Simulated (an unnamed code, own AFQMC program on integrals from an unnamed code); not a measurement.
# WHCl2 (quartet): AFQMC on the coupled-cluster ladder at distance W1–Cl2 = 2.252 Å, def2-SVP, part 2 of 2

unnamed code, Gaussian basis, and an in-house AFQMC program on its integrals; all values are calculated; def2-SVP, frozen cores. Earlier steps stand in the parts before.

## 7. B3LYP (unrestricted)

File in.yaml:

```yaml
crystal:
  periodic: [false, false, false]
  atoms:
    - {symbol: W, position_ang: [0.000000, -0.263362, 0.000000]}
    - {symbol: Cl, position_ang: [0.000000, 0.710962, -2.030431]}
    - {symbol: Cl, position_ang: [0.000000, 0.710962, 2.030431]}
    - {symbol: H, position_ang: [0.000000, -1.979343, 0.000000]}
basis:
  gaussian: {orbitals: def2-SVP}
magnetization: {spin_polarized: true, initial_magnetization: 3}
hamiltonian: {xc: {name: B3LYP}}
```

Command:

```sh
$ dft run in.yaml --threads 1 --pin off --events-out ev --progress --plain --max-ram 5632MiB --backend cpu
```

What it wrote, cut to the lines that bear on the results:

```text
Functional definition: B3LYP
  name "B3LYP"
  cite "Stephens, Devlin, Chabalowski & Frisch, J. Phys. Chem. 98, 11623 (1994) doi:10.1021/j100096a001"
  cite "Becke, Phys. Rev. A 38, 3098 (1988) doi:10.1103/PhysRevA.38.3098"
  cite "Lee, Yang & Parr, Phys. Rev. B 37, 785 (1988) doi:10.1103/PhysRevB.37.785"
  cite "Vosko, Wilk & Nusair, Can. J. Phys. 58, 1200 (1980) doi:10.1139/p80-159"
[...]
687 factors; integrals over basis functions are off by at most 1.4e-3 eV
[...]
mean field -26881.57439912 eV, -987.8796381819 hartree, gradient 1.2e-5 eV, S^2 3.762631; 2 other end points of the search recorded, 0 dependent functions left out
reference -26881.57464885 eV, -987.8796473597 hartree; 26, 23 occupied and 47, 50 virtual orbitals, 687 factors
Total energy: -26881.57464885 eV, -987.8796473597 hartree
```

It took 4.1 s on 1 thread of AMD EPYC 7R13 (Zen 3), shared host; peak memory 1.7 GiB.

From the report: ⟨S²⟩ of the determinant 3.763 (pure quartet: 3.75).

## 8. wB97M-V (unrestricted)

in.yaml: that of step 7 with these lines changed.

```diff
@@ -10,2 +10,3 @@
 magnetization: {spin_polarized: true, initial_magnetization: 3}
-hamiltonian: {xc: {name: B3LYP}}
+hamiltonian: {xc: {name: wB97M-V}}
+output: {orbitals: {seedname: orbitals}}
```

Launched as before.

What it wrote, cut to the lines that bear on the results:

```text
Functional definition: wB97M-V
  name "wB97M-V"
  cite "Mardirossian & Head-Gordon, J. Chem. Phys. 144, 214110 (2016) doi:10.1063/1.4952647"
  cite "Becke, J. Chem. Phys. 107, 8554 (1997) doi:10.1063/1.475007"
  cite "Vydrov & Van Voorhis, J. Chem. Phys. 133, 244103 (2010) doi:10.1063/1.3521275"
  # Of w^i u^j: cxij and so on, Table III.
[...]
  gx(w, u) = 1 - cx + cx01*u + cx10*w
  gss(w, u) = css00 + css04*u^4 + css10*w + css20*w^2 + css43*w^4*u^3
  gos(w, u) = cos00 + cos10*w + (cos20 + cos21*u)*w^2 + (cos60 + cos61*u)*w^6
[...]
      + integral(e_c_pw_mod_opposite_spin*gos(b97_w_opposite, b97_u_opposite)) + vv10(b, c)
687 factors; integrals over basis functions are off by at most 1.4e-3 eV
157 factors; integrals over basis functions are off by at most 5.7e-4 eV
[...]
mean field -26876.37068144 eV, -987.6884050844 hartree, gradient 8.0e-6 eV, S^2 3.763322; 2 other end points of the search recorded, 0 dependent functions left out
reference -26876.37074021 eV, -987.6884072442 hartree; 26, 23 occupied and 47, 50 virtual orbitals, 687 factors
Total energy: -26876.37074021 eV, -987.6884072442 hartree
```

It took 21 s on 1 thread of AMD EPYC 7R13 (Zen 3), shared host; peak memory 1.7 GiB.

From the report: ⟨S²⟩ of the determinant 3.763 (pure quartet: 3.75).

## 9. B2PLYP (unrestricted)

in.yaml: that of step 8 with these lines changed.

```diff
@@ -10,3 +10,3 @@
 magnetization: {spin_polarized: true, initial_magnetization: 3}
-hamiltonian: {xc: {name: wB97M-V}}
-output: {orbitals: {seedname: orbitals}}
+hamiltonian: {xc: {name: B2PLYP}}
+correlation: {electrons: outside_noble_gas}
```

The command is unchanged.

What it wrote, cut to the lines that bear on the results:

```text
Functional definition: B2PLYP
  name "B2PLYP"
  cite "Grimme, J. Chem. Phys. 124, 034108 (2006) doi:10.1063/1.2148954"
  cite "Becke, Phys. Rev. A 38, 3098 (1988) doi:10.1103/PhysRevA.38.3098"
  cite "Lee, Yang & Parr, Phys. Rev. B 37, 785 (1988) doi:10.1103/PhysRevB.37.785"
[...]
687 factors; integrals over basis functions are off by at most 1.4e-3 eV
[...]
mean field -26862.84228899 eV, -987.1912458320 hartree, gradient 3.1e-6 eV, S^2 3.769728; 4 other end points of the search recorded, 0 dependent functions left out
14 core orbitals not correlated: weight in the atoms' cores, before any rotation towards them, 0.997 or more for the frozen orbitals, at most 0.002 for the correlated occupied ones
reference -26862.84244550 eV, -987.1912515835 hartree; 12, 9 occupied and 47, 50 virtual orbitals, 687 factors
second order -13.18080618 eV of doubles, -0.00000000 eV of singles
Total energy: -26866.40126317 eV, -987.3220357206 hartree
```

It took 5.5 s on 1 thread of AMD EPYC 7R13 (Zen 3), shared host; peak memory 1.7 GiB.

From the report: ⟨S²⟩ of the determinant 3.770 (pure quartet: 3.75).

## 10. Phaseless AFQMC, CISD trial on UHF

It reads the integrals that the CCSD(T) run on this determinant wrote.

Command:

```sh
$ afqmc ham --method phaseless --trial cisd --walkers 4000 --populations 20 --least-time 60 --time-step 0.005 --steps-per-block 50 --equilibration-blocks 40 --max-blocks 4000 --target-error 0.00028 --factor-cut 1e-05 --start spin_pure --seed 3905 --release-times 0.24,0.48,0.8,1.2 --release-step 0.04 --release-every 4 --taylor-order 6
```

What it wrote:

```text
orbitals 59  electrons 12 9  factors 492 of 687
reference energy -985.75996912 Eh
CCSD correlation -0.41502037 Eh in 12 cycles, weight of the determinant in the CISD state 0.8251
energy of the start -986.172884 Eh
 block  time / (1/Eh)  mean weight  energy / Eh
     1     0.250  0.9998  -986.162184
     2     0.500  0.9998  -986.167630
     3     0.750  0.9999  -986.173548
     4     1.000  1.0000  -986.178373
     5     1.250  0.9998  -986.181263
     6     1.500  1.0001  -986.182234
     7     1.750  1.0001  -986.182584
     8     2.000  1.0003  -986.184004
     9     2.250  1.0001  -986.184802
    10     2.500  0.9999  -986.185389
    11     2.750  1.0003  -986.186469
    13     3.250  1.0001  -986.187193
    15     3.750  1.0002  -986.189086
    17     4.250  0.9997  -986.188993
    19     4.750  1.0000  -986.189519
    21     5.250  0.9999  -986.189197
    23     5.750  0.9998  -986.188589
    25     6.250  0.9993  -986.188488
    27     6.750  1.0002  -986.188606
    29     7.250  1.0001  -986.188660
    31     7.750  1.0001  -986.188987
    33     8.250  0.9999  -986.189700
    35     8.750  1.0003  -986.189038
    37     9.250  1.0001  -986.188840
    39     9.750  0.9998  -986.189949
    41    10.250  0.9996  -986.188161
    43    10.750  1.0004  -986.188707
    45    11.250  0.9999  -986.189396
    47    11.750  1.0002  -986.188739
    49    12.250  1.0002  -986.188532
    51    12.750  1.0000  -986.186969
    53    13.250  1.0000  -986.188331
    55    13.750  1.0001  -986.188700
    57    14.250  0.9995  -986.189253
    59    14.750  1.0001  -986.189026
    61    15.250  1.0000  -986.187413
    63    15.750  0.9997  -986.188444
    65    16.250  1.0002  -986.187981
    67    16.750  0.9999  -986.189896
    69    17.250  1.0000  -986.188830
    71    17.750  0.9995  -986.190299
    73    18.250  1.0002  -986.189244
    75    18.750  1.0003  -986.189396
    77    19.250  1.0002  -986.187885
    79    19.750  1.0002  -986.188207
    81    20.250  0.9997  -986.188694
    83    20.750  0.9996  -986.189213
    85    21.250  0.9996  -986.188297
    87    21.750  1.0000  -986.188407
    89    22.250  0.9998  -986.187846
error from the spread of 20 populations
released: time / (1/Eh)  energy / Eh  error  mean overlap
  0.24  -986.188928  0.000174  0.9998
  0.48  -986.189022  0.000158  1.0005
  0.80  -986.189163  0.000289  0.9993
  1.20  -986.189497  0.000248  0.9936
energy -986.188721 +/- 0.000244 Eh
```

Hardware: 1 × NVIDIA H100 80GB HBM3 with 2 threads of AMD EPYC 7R13 (Zen 3), shared host.

Energy -26835.5622 ± 0.0066 eV. Caveats: constraint bias not in the error.

## 11. Phaseless AFQMC, single-determinant trial on UHF

It reads the integrals that the CCSD(T) run on this determinant wrote.

Command:

```sh
$ afqmc ham --method phaseless --trial hf --walkers 4000 --populations 20 --least-time 40 --time-step 0.005 --steps-per-block 20 --equilibration-blocks 160 --max-blocks 4000 --target-error 0.0013999999999999998 --factor-cut 1e-05 --start spin_pure --seed 6683 --taylor-order 6
```

What it wrote:

```text
orbitals 59  electrons 12 9  factors 492 of 687
reference energy -985.75996912 Eh
CCSD correlation -0.41502037 Eh in 12 cycles, weight of the determinant in the CISD state 0.8251
energy of the start -985.760850 Eh
 block  time / (1/Eh)  mean weight  energy / Eh
     1     0.100  1.0017  -985.854170
     2     0.200  1.0031  -985.925736
     3     0.300  1.0032  -985.979949
     4     0.400  1.0026  -986.021229
     5     0.500  1.0026  -986.053279
     6     0.600  1.0022  -986.078936
     7     0.700  1.0017  -986.097654
     8     0.800  1.0012  -986.113527
     9     0.900  1.0014  -986.126653
    10     1.000  1.0007  -986.136550
    13     1.300  1.0004  -986.152644
    19     1.900  1.0000  -986.168098
    25     2.500  1.0000  -986.181800
    31     3.100  1.0003  -986.182805
    37     3.700  1.0001  -986.184031
    43     4.300  1.0002  -986.185638
    49     4.900  0.9998  -986.185076
    55     5.500  1.0001  -986.185591
    61     6.100  1.0003  -986.189871
    67     6.700  0.9994  -986.185388
    73     7.300  0.9997  -986.200133
    79     7.900  1.0000  -986.194425
    85     8.500  1.0001  -986.195230
    91     9.100  0.9994  -986.189170
    97     9.700  0.9999  -986.191086
   103    10.300  1.0002  -986.194381
   109    10.900  1.0001  -986.199123
   115    11.500  1.0003  -986.194932
   121    12.100  1.0002  -986.188099
   127    12.700  1.0004  -986.193316
   133    13.300  0.9998  -986.186436
   139    13.900  1.0002  -986.189232
   145    14.500  0.9995  -986.197031
   151    15.100  0.9996  -986.199074
   157    15.700  1.0002  -986.186413
   163    16.300  1.0000  -986.185916
   169    16.900  0.9995  -986.189034
   175    17.500  0.9998  -986.191655
   181    18.100  1.0001  -986.190865
   187    18.700  0.9999  -986.189462
   193    19.300  1.0003  -986.200396
   199    19.900  0.9998  -986.194248
   205    20.500  0.9996  -986.195909
   211    21.100  1.0004  -986.190804
   217    21.700  1.0000  -986.191577
   223    22.300  1.0002  -986.191475
   229    22.900  1.0000  -986.194594
   235    23.500  1.0000  -986.191302
error from the spread of 20 populations
energy -986.191717 +/- 0.000967 Eh
```

Hardware: 1 × NVIDIA H100 80GB HBM3 with 2 threads of AMD EPYC 7R13 (Zen 3), shared host.

Energy -26835.6437 ± 0.0263 eV. Caveats: constraint bias not in the error.

## 12. All levels side by side

On the UHF determinant, counted from CCSDT(Q) (a yardstick, not exact):

| level | energy (eV) | from CCSDT(Q) (kcal/mol) | statistical error (kcal/mol) |
| --- | --- | --- | --- |
| HF | -26823.8953 | +269.53 |  |
| MP2 | -26834.2600 | +30.51 |  |
| CCSD | -26835.1886 | +9.10 |  |
| CCSD(T) | -26835.5239 | +1.37 |  |
| CCSDT(Q) | -26835.5831 | 0.00 |  |
| Phaseless AFQMC, CISD trial, step 0.005, 4000 walkers | -26835.5622 | +0.48 | 0.15 |
| Phaseless AFQMC, single-determinant trial, step 0.005, 4000 walkers | -26835.6437 | -1.40 | 0.61 |

The functionals' totals stand on their own zeros and serve differences with other points: PBE -26870.896 eV; r2SCAN -26879.784 eV; PBE0 -26871.701 eV; B3LYP -26881.575 eV; wB97M-V -26876.371 eV; B2PLYP -26866.401 eV.

## 13. Results

This closing draws on all 2 parts.

| quantity | value |
| --- | --- |
| CCSD(T) on UHF from CCSDT(Q) | +1.37 kcal/mol |
| Phaseless AFQMC, CISD trial on UHF from CCSDT(Q) | +0.48 ± 0.15 kcal/mol |
| Phaseless AFQMC, single-determinant trial on UHF from CCSDT(Q) | -1.40 ± 0.61 kcal/mol |

In words: On UHF the phaseless walk with the CISD trial lies +0.48 kcal/mol from CCSDT(Q), 3 times its error bar. Error bars are statistical and leave out the constraint, the time step and what remains of the start. W carries a core potential, and spin-orbit coupling is left out.
